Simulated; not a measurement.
# SnI₃F: a spread of methods and bases

Aim: run SnI₃F under a spread of inputs, and see what each costs and gives.

Method: the settings change from run to run; program: unnamed code, Gaussian basis.

1 further run of the same task is left out (for a known fault of the program). Runs told in other sessions of the task aren't counted.

**1. The relaxed structure**

The geometry comes from an earlier relaxation with PBE0-D4 in a triple-zeta def2 set; it is a stationary point. Sn, I take a core potential in def2 sets; no spin-orbit term is included.

5 atoms, charge 0, spin multiplicity 1.

Atoms are counted from 1 here; the program's logs count them from 0.

Bond lengths: F1–Sn2 1.908 Å, Sn2–I3 2.647 Å, Sn2–I4 2.647 Å, Sn2–I5 2.647 Å. Angles: F1–Sn2–I3 106.0°, F1–Sn2–I4 106.0°, F1–Sn2–I5 106.0°, I3–Sn2–I4 112.7°, I3–Sn2–I5 112.7°, I4–Sn2–I5 112.8°.

**2. B3LYP/def2-TZVPP**

Set apart from the defaults: D3(BJ) with three-body dispersion, high accuracy.

Input file in.yaml:

```yaml
crystal:
  periodic: [false, false, false]
  atoms:
    - {symbol: F, position_ang: [-0.643874, -0.076455, 1.841403]}
    - {symbol: Sn, position_ang: [-0.008366, -0.016456, 0.043513]}
    - {symbol: I, position_ang: [2.127504, -1.578221, -0.025698]}
    - {symbol: I, position_ang: [-1.989179, -0.924438, -1.459068]}
    - {symbol: I, position_ang: [0.563816, 2.521870, -0.441551]}
basis:
  gaussian: {orbitals: def2-TZVPP}
hamiltonian: {xc: {name: B3LYP}, dispersion: d3bjatm}
accuracy: high
output: {forces: true}
```

Run with:

```sh
> dft run in.yaml --threads 4 --pin off --events-out ev --progress --plain --max-ram 11315MiB
```

The log of the run:

```text
Functional definition: B3LYP
  name "B3LYP"
  cite "Stephens, Devlin, Chabalowski & Frisch, J. Phys. Chem. 98, 11623 (1994) doi:10.1021/j100096a001"
  cite "Becke, Phys. Rev. A 38, 3098 (1988) doi:10.1103/PhysRevA.38.3098"
  cite "Lee, Yang & Parr, Phys. Rev. B 37, 785 (1988) doi:10.1103/PhysRevB.37.785"
  cite "Vosko, Wilk & Nusair, Can. J. Phys. 58, 1200 (1980) doi:10.1139/p80-159"
  parameter a0 = 0.2
  parameter ax = 0.72
  parameter ac = 0.81
  exchange = (1 - a0 - ax)*slater_x + ax*b88_x + a0*exact_x
  correlation = (1 - ac)*vwn_rpa_c + ac*lyp_c
4174 factors; integrals over basis functions are off by at most 2.8e-8 eV
mean field evaluation 1: about -32864.2259 eV, gradient 4.3e1 eV
mean field evaluation 2: about -32847.6203 eV, gradient 1.1e2 eV
mean field evaluation 4: about -32867.0230 eV, gradient 5.5e0 eV
mean field evaluation 8: about -32867.1634 eV, gradient 6.6e-1 eV
mean field evaluation 16: about -32867.1647 eV, gradient 1.9e-5 eV
mean field -32867.16465396 eV, -1207.8460228687 hartree, gradient 2.7e-8 eV, S^2 0.000000; 0 other end points of the search recorded, 0 dependent functions left out
the calculation of the forces begins
reference -32867.16469269 eV, -1207.8460242920 hartree; 53, 53 occupied and 178, 178 virtual orbitals, 4174 factors
Total energy: -32867.67966776 eV, -1207.8649492766 hartree
Atom 0 at    -0.643874    -0.076455     1.841403 Å, force    -0.134140    -0.012674     0.379344 eV/Å
Atom 1 at    -0.008366    -0.016456     0.043513 Å, force     0.056663     0.005239    -0.159874 eV/Å
Atom 2 at     2.127504    -1.578221    -0.025698 Å, force     0.241332    -0.177919    -0.002983 eV/Å
Atom 3 at    -1.989179    -0.924438    -1.459068 Å, force    -0.227185    -0.103438    -0.166115 eV/Å
Atom 4 at     0.563816     2.521870    -0.441551 Å, force     0.063330     0.288791    -0.050372 eV/Å
Dipole moment:     0.134151     0.012685    -0.379646 e Å
```

Run time: 26 s. Hardware: 4 threads of Arm Neoverse V1, shared host; peak memory 1.8 GiB.

Largest force 0.403 eV/Å, dipole 1.93 D.

**3. B2GP-PLYP/def2-mTZVPP**

Options: a grid of angular degree 47.

Changes to in.yaml since step 2:

```diff
@@ -9,5 +9,4 @@
 basis:
-  gaussian: {orbitals: def2-TZVPP}
-hamiltonian: {xc: {name: B3LYP}, dispersion: d3bjatm}
-accuracy: high
+  gaussian: {orbitals: def2-mTZVPP, final_grid: {core_spheres: 20, valence_spheres: 16, degree: 47}}
+hamiltonian: {xc: {name: B2GP-PLYP}}
 output: {forces: true}
```

Same command.

The log of the run (excerpt; [...] marks lines left out):

```text
Functional definition: B2GP-PLYP
  name "B2GP-PLYP"
  cite "Karton, Tarnopolsky, Lamère, Schatz & Martin, J. Phys. Chem. A 112, 12868 (2008) doi:10.1021/jp801805p"
  cite "Becke, Phys. Rev. A 38, 3098 (1988) doi:10.1103/PhysRevA.38.3098"
  cite "Lee, Yang & Parr, Phys. Rev. B 37, 785 (1988) doi:10.1103/PhysRevB.37.785"
[...]
1641 factors; integrals over basis functions are off by at most 2.0e-4 eV
[...]
mean field -32801.35325955 eV, -1205.4274987329 hartree, gradient 4.2e-6 eV, S^2 0.000000; 0 other end points of the search recorded, 0 dependent functions left out
17 core orbitals not correlated: weight in the atoms' cores, before any rotation towards them, 1.000 or more for the frozen orbitals, at most 0.000 for the correlated occupied ones
reference -32801.35338361 eV, -1205.4275032919 hartree; 36, 36 occupied and 115, 115 virtual orbitals, 1641 factors
second order -25.87216626 eV of doubles, -0.00000000 eV of singles
[...]
Total energy: -32810.66736347 eV, -1205.7697857383 hartree
Atom 0 at    -0.643874    -0.076455     1.841403 Å, force    -0.159258    -0.015047     0.450398 eV/Å
Atom 1 at    -0.008366    -0.016456     0.043513 Å, force     0.066265     0.006139    -0.187010 eV/Å
Atom 2 at     2.127504    -1.578221    -0.025698 Å, force     0.261718    -0.190163    -0.012667 eV/Å
Atom 3 at    -1.989179    -0.924438    -1.459068 Å, force    -0.239875    -0.110424    -0.187318 eV/Å
Atom 4 at     0.563816     2.521870    -0.441551 Å, force     0.071150     0.309495    -0.063403 eV/Å
Dipole moment:     0.133418     0.012617    -0.377582 e Å
```

Wall time 24 s (4 threads of Arm Neoverse V1, shared host); peak memory 0.68 GiB.

Largest force 0.478 eV/Å, dipole 1.92 D.

**4. wB97M-V/def2-mTZVP**

Options: density fitting with def2-universal-jkfit.

Changes to in.yaml since step 3:

```diff
@@ -9,4 +9,4 @@
 basis:
-  gaussian: {orbitals: def2-mTZVPP, final_grid: {core_spheres: 20, valence_spheres: 16, degree: 47}}
-hamiltonian: {xc: {name: B2GP-PLYP}}
+  gaussian: {orbitals: def2-mTZVP, fitting: {mean_field: def2-universal-jkfit}}
+hamiltonian: {xc: {name: wB97M-V}}
 output: {forces: true}
```

Launched as before.

The log of the run (excerpt; [...] marks lines left out):

```text
Functional definition: wB97M-V
  name "wB97M-V"
  cite "Mardirossian & Head-Gordon, J. Chem. Phys. 144, 214110 (2016) doi:10.1063/1.4952647"
  cite "Becke, J. Chem. Phys. 107, 8554 (1997) doi:10.1063/1.475007"
  cite "Vydrov & Van Voorhis, J. Chem. Phys. 133, 244103 (2010) doi:10.1063/1.3521275"
  # Of w^i u^j: cxij and so on, Table III.
[...]
  gx(w, u) = 1 - cx + cx01*u + cx10*w
  gss(w, u) = css00 + css04*u^4 + css10*w + css20*w^2 + css43*w^4*u^3
  gos(w, u) = cos00 + cos10*w + (cos20 + cos21*u)*w^2 + (cos60 + cos61*u)*w^6
[...]
      + integral(e_c_pw_mod_opposite_spin*gos(b97_w_opposite, b97_u_opposite)) + vv10(b, c)
949 factors; integrals over basis functions are off by at most 1.6e0 eV
949 factors; integrals over basis functions are off by at most 3.4e-7 eV
[...]
mean field -32846.76366226 eV, -1207.0963002519 hartree, gradient 6.4e-5 eV, S^2 0.000000; 0 other end points of the search recorded, 0 dependent functions left out
[...]
reference -32846.76371078 eV, -1207.0963020351 hartree; 53, 53 occupied and 110, 110 virtual orbitals, 949 factors
Total energy: -32846.76371078 eV, -1207.0963020351 hartree
Atom 0 at    -0.643874    -0.076455     1.841403 Å, force    -0.132783    -0.012444     0.375156 eV/Å
Atom 1 at    -0.008366    -0.016456     0.043513 Å, force     0.123074     0.011236    -0.346802 eV/Å
Atom 2 at     2.127504    -1.578221    -0.025698 Å, force     0.001834     0.001545    -0.009923 eV/Å
Atom 3 at    -1.989179    -0.924438    -1.459068 Å, force     0.004872     0.001063    -0.008821 eV/Å
Atom 4 at     0.563816     2.521870    -0.441551 Å, force     0.003002    -0.001400    -0.009610 eV/Å
Dipole moment:     0.142101     0.013429    -0.402119 e Å
```

Wall time 13 s (4 threads of Arm Neoverse V1, shared host); peak memory 0.85 GiB.

Largest force 0.398 eV/Å, dipole 2.05 D.

**5. B3LYP5/def2-SVPD**

Set apart from the defaults: charge +1, multiplicity 2, atoms shaken by 0.15 Å.

Input file in.yaml:

```yaml
crystal:
  periodic: [false, false, false]
  atoms:
    - {symbol: F, position_ang: [-0.627522, -0.036350, 1.794744]}
    - {symbol: Sn, position_ang: [0.109885, -0.067068, -0.027313]}
    - {symbol: I, position_ang: [2.237771, -1.461825, -0.385656]}
    - {symbol: I, position_ang: [-1.878388, -0.923508, -1.157919]}
    - {symbol: I, position_ang: [0.408107, 2.506484, -0.304820]}
basis:
  gaussian: {orbitals: def2-SVPD}
total_charge: 1
magnetization: {spin_polarized: true, initial_magnetization: 1}
hamiltonian: {xc: {name: B3LYP5}}
```

Launched as before.

The log of the run (excerpt; [...] marks lines left out):

```text
Functional definition: B3LYP5
  name "B3LYP5"
  cite "Stephens, Devlin, Chabalowski & Frisch, J. Phys. Chem. 98, 11623 (1994) doi:10.1021/j100096a001"
  cite "Becke, Phys. Rev. A 38, 3098 (1988) doi:10.1103/PhysRevA.38.3098"
  cite "Lee, Yang & Parr, Phys. Rev. B 37, 785 (1988) doi:10.1103/PhysRevB.37.785"
  cite "Vosko, Wilk & Nusair, Can. J. Phys. 58, 1200 (1980) doi:10.1139/p80-159"
[...]
1973 factors; integrals over basis functions are off by at most 1.3e-4 eV
[...]
mean field -32841.77815163 eV, -1206.9130861156 hartree, gradient 8.7e-6 eV, S^2 0.753089; 10 other end points of the search recorded, 0 dependent functions left out
reference -32841.77848660 eV, -1206.9130984255 hartree; 53, 52 occupied and 107, 108 virtual orbitals, 1973 factors
Total energy: -32841.77848660 eV, -1206.9130984255 hartree
```

Wall time 35 s (4 threads of Arm Neoverse V1, shared host); peak memory 1.1 GiB.

⟨S²⟩ 0.753.

**6. revPBE0/def2-SVP**

Set apart from the defaults: atoms shaken by 0.03 Å.

Input file in.yaml:

```yaml
crystal:
  periodic: [false, false, false]
  atoms:
    - {symbol: F, position_ang: [-0.663424, -0.091219, 1.786701]}
    - {symbol: Sn, position_ang: [-0.028271, 0.017699, 0.053668]}
    - {symbol: I, position_ang: [2.107696, -1.560651, -0.024517]}
    - {symbol: I, position_ang: [-2.003084, -0.820143, -1.453315]}
    - {symbol: I, position_ang: [0.514128, 2.542585, -0.439704]}
basis:
  gaussian: {orbitals: def2-SVP}
hamiltonian: {xc: {name: revPBE0}}
```

Launched as before.

The log of the run (excerpt; [...] marks lines left out):

```text
Functional definition: revPBE0
  name "revPBE0"
  cite "Zhang & Yang, Phys. Rev. Lett. 80, 890 (1998) doi:10.1103/PhysRevLett.80.890"
  cite "Adamo & Barone, J. Chem. Phys. 110, 6158 (1999) doi:10.1063/1.478522"
  cite "Perdew, Burke & Ernzerhof, Phys. Rev. Lett. 77, 3865 (1996) doi:10.1103/PhysRevLett.77.3865"
[...]
1470 factors; integrals over basis functions are off by at most 1.4e-4 eV
[...]
mean field -32856.94653662 eV, -1207.4705139827 hartree, gradient 1.3e-5 eV, S^2 0.000000; 0 other end points of the search recorded, 0 dependent functions left out
reference -32856.94656906 eV, -1207.4705151748 hartree; 53, 53 occupied and 65, 65 virtual orbitals, 1470 factors
Total energy: -32856.94656906 eV, -1207.4705151748 hartree
```

Run time: 2.6 s. Hardware: 4 threads of Arm Neoverse V1, shared host.

**7. BHLYP/def2-SVP**

Options: D4 dispersion, the search for lower states set to full.

Input file in.yaml:

```yaml
crystal:
  periodic: [false, false, false]
  atoms:
    - {symbol: F, position_ang: [-0.643874, -0.076455, 1.841403]}
    - {symbol: Sn, position_ang: [-0.008366, -0.016456, 0.043513]}
    - {symbol: I, position_ang: [2.127504, -1.578221, -0.025698]}
    - {symbol: I, position_ang: [-1.989179, -0.924438, -1.459068]}
    - {symbol: I, position_ang: [0.563816, 2.521870, -0.441551]}
basis:
  gaussian: {orbitals: def2-SVP}
hamiltonian: {xc: {name: BHLYP}, dispersion: d4}
scf: {lower_state_search: full}
```

Launched as before.

The log of the run:

```text
Functional definition: BHLYP
  name "BHLYP"
  cite "Becke, J. Chem. Phys. 98, 1372 (1993) doi:10.1063/1.464304"
  cite "Becke, Phys. Rev. A 38, 3098 (1988) doi:10.1103/PhysRevA.38.3098"
  cite "Lee, Yang & Parr, Phys. Rev. B 37, 785 (1988) doi:10.1103/PhysRevB.37.785"
  parameter a = 0.5
  exchange = (1 - a)*b88_x + a*exact_x
  correlation = lyp_c
1470 factors; integrals over basis functions are off by at most 1.6e-4 eV
mean field evaluation 1: about -32843.2880 eV, gradient 3.6e1 eV
mean field evaluation 2: about -32843.3969 eV, gradient 3.6e1 eV
mean field evaluation 4: about -32846.0307 eV, gradient 2.6e0 eV
mean field evaluation 8: about -32846.0589 eV, gradient 2.5e-1 eV
mean field evaluation 16: about -32846.0591 eV, gradient 5.5e-5 eV
mean field -32846.05911658 eV, -1207.0704086757 hartree, gradient 5.5e-5 eV, S^2 0.000000; 0 other end points of the search recorded, 0 dependent functions left out
reference -32846.05929608 eV, -1207.0704152722 hartree; 53, 53 occupied and 65, 65 virtual orbitals, 1470 factors
Total energy: -32846.59141156 eV, -1207.0899701554 hartree
```

Wall time 2.7 s (4 threads of Arm Neoverse V1, shared host).

**8. RPA/def2-TZVPP**

This run has the search for lower states set to off.

Changes to in.yaml since step 7:

```diff
@@ -9,4 +9,5 @@
 basis:
-  gaussian: {orbitals: def2-SVP}
-hamiltonian: {xc: {name: BHLYP}, dispersion: d4}
-scf: {lower_state_search: full}
+  gaussian: {orbitals: def2-TZVPP}
+hamiltonian: {xc: {name: HF}}
+correlation: {method: rpa}
+scf: {lower_state_search: off}
```

Launched as before.

The log of the run (excerpt; [...] marks lines left out):

```text
Functional definition: HF
  name "HF"
  cite "Fock, Z. Phys. 61, 126 (1930) doi:10.1007/BF01340294"
  parent pbe
[...]
2127 factors; integrals over basis functions are off by at most 7.6e-4 eV
[...]
mean field -32735.35770443 eV, -1203.0022068154 hartree, gradient 1.7e-6 eV, S^2 0.000000; 0 other end points of the search recorded, 0 dependent functions left out
17 core orbitals not correlated: weight in the atoms' cores, before any rotation towards them, 1.000 or more for the frozen orbitals, at most 0.000 for the correlated occupied ones
reference -32735.35770443 eV, -1203.0022068154 hartree; 36, 36 occupied and 178, 178 virtual orbitals, 2127 factors
Total energy: -32790.12431993 eV, -1205.0148428129 hartree
Checks for a lower state left out: stability, starts, cluster_reference, orbital_swaps, neighbouring_geometries, increment
```

Wall time 10 s (4 threads of Arm Neoverse V1, shared host); peak memory 0.81 GiB.

**9. PBE0-DH/STO-3G**

This run has multiplicity 3, high accuracy.

Changes to in.yaml since step 8:

```diff
@@ -9,5 +9,6 @@
 basis:
-  gaussian: {orbitals: def2-TZVPP}
-hamiltonian: {xc: {name: HF}}
-correlation: {method: rpa}
-scf: {lower_state_search: off}
+  gaussian: {orbitals: STO-3G}
+magnetization: {spin_polarized: true, initial_magnetization: 2}
+hamiltonian: {xc: {name: PBE0-DH}}
+accuracy: high
+output: {forces: true}
```

Same command.

The log of the run (excerpt; [...] marks lines left out):

```text
Functional definition: PBE0-DH
  name "PBE0-DH"
  cite "Brémond & Adamo, J. Chem. Phys. 135, 024106 (2011) doi:10.1063/1.3604569"
  cite "Perdew, Burke & Ernzerhof, Phys. Rev. Lett. 77, 3865 (1996) doi:10.1103/PhysRevLett.77.3865"
[...]
1741 factors; integrals over basis functions are off by at most 4.0e-8 eV
[...]
mean field -724393.61791018 eV, -26620.9744465696 hartree, gradient 6.3e-8 eV, S^2 2.003303; 7 other end points of the search recorded, 0 dependent functions left out
73 core orbitals not correlated: weight in the atoms' cores, before any rotation towards them, 1.000 or more for the frozen orbitals, at most 0.000 for the correlated occupied ones
reference -724393.61791141 eV, -26620.9744466146 hartree; 37, 35 occupied and 3, 5 virtual orbitals, 1741 factors
second order -2.53092114 eV of doubles, -0.00000000 eV of singles
[...]
Total energy: -724393.93427655 eV, -26620.9860728191 hartree
Atom 0 at    -0.643874    -0.076455     1.841403 Å, force     0.220142     0.057519    -0.606176 eV/Å
Atom 1 at    -0.008366    -0.016456     0.043513 Å, force    -0.560087     0.285392     1.736119 eV/Å
Atom 2 at     2.127504    -1.578221    -0.025698 Å, force     2.591943    -2.081671     0.384866 eV/Å
Atom 3 at    -1.989179    -0.924438    -1.459068 Å, force    -2.739655    -1.234637    -1.471175 eV/Å
Atom 4 at     0.563816     2.521870    -0.441551 Å, force     0.487657     2.973397    -0.043634 eV/Å
Dipole moment:    -0.077406    -0.004541     0.220733 e Å
```

It took 3 min on 4 threads of Arm Neoverse V1, shared host; peak memory 1.6 GiB.

Largest force 3.347 eV/Å, dipole 1.12 D, ⟨S²⟩ 2.003.

**10. All runs side by side**

| level | charge | multiplicity | geometry | functions | energy (eV) | time |
| --- | --- | --- | --- | --- | --- | --- |
| B3LYP/def2-TZVPP | 0 | 1 | relaxed | 231 | -32867.680 | 26 s |
| B2GP-PLYP/def2-mTZVPP | 0 | 1 | relaxed | 168 | -32810.667 | 24 s |
| wB97M-V/def2-mTZVP | 0 | 1 | relaxed | 163 | -32846.764 | 13 s |
| B3LYP5/def2-SVPD | 1 | 2 | shaken | 160 | -32841.778 | 35 s |
| revPBE0/def2-SVP | 0 | 1 | shaken | 118 | -32856.947 | 2.6 s |
| BHLYP/def2-SVP | 0 | 1 | relaxed | 118 | -32846.591 | 2.7 s |
| RPA/def2-TZVPP | 0 | 1 | relaxed | 231 | -32790.124 | 10 s |
| PBE0-DH/STO-3G | 0 | 3 | relaxed | 113 | -724393.934 | 3 min |

**11. Results**

```
                                         quantity                    value
                                             runs                        8
                                         quickest  revPBE0/def2-SVP, 2.6 s
                                          slowest    PBE0-DH/STO-3G, 3 min
spread of total energies, same state and geometry                  77.6 eV
                  dipole, same state and geometry           1.92 to 2.05 D
```

Run time spans a factor of 69, from revPBE0/def2-SVP to PBE0-DH/STO-3G. The jobs differ in tasks and options as well as level. Total energies at one charge and spin differ by 78 eV between levels, so only differences within one level mean anything. At the PBE0-D4/def2-TZVP geometry and in the same state, the sound runs without point charges leave forces up to 0.48 eV/Å (B2GP-PLYP/def2-mTZVPP). At that geometry and state the dipole changes by 6 % between the lowest and highest value.
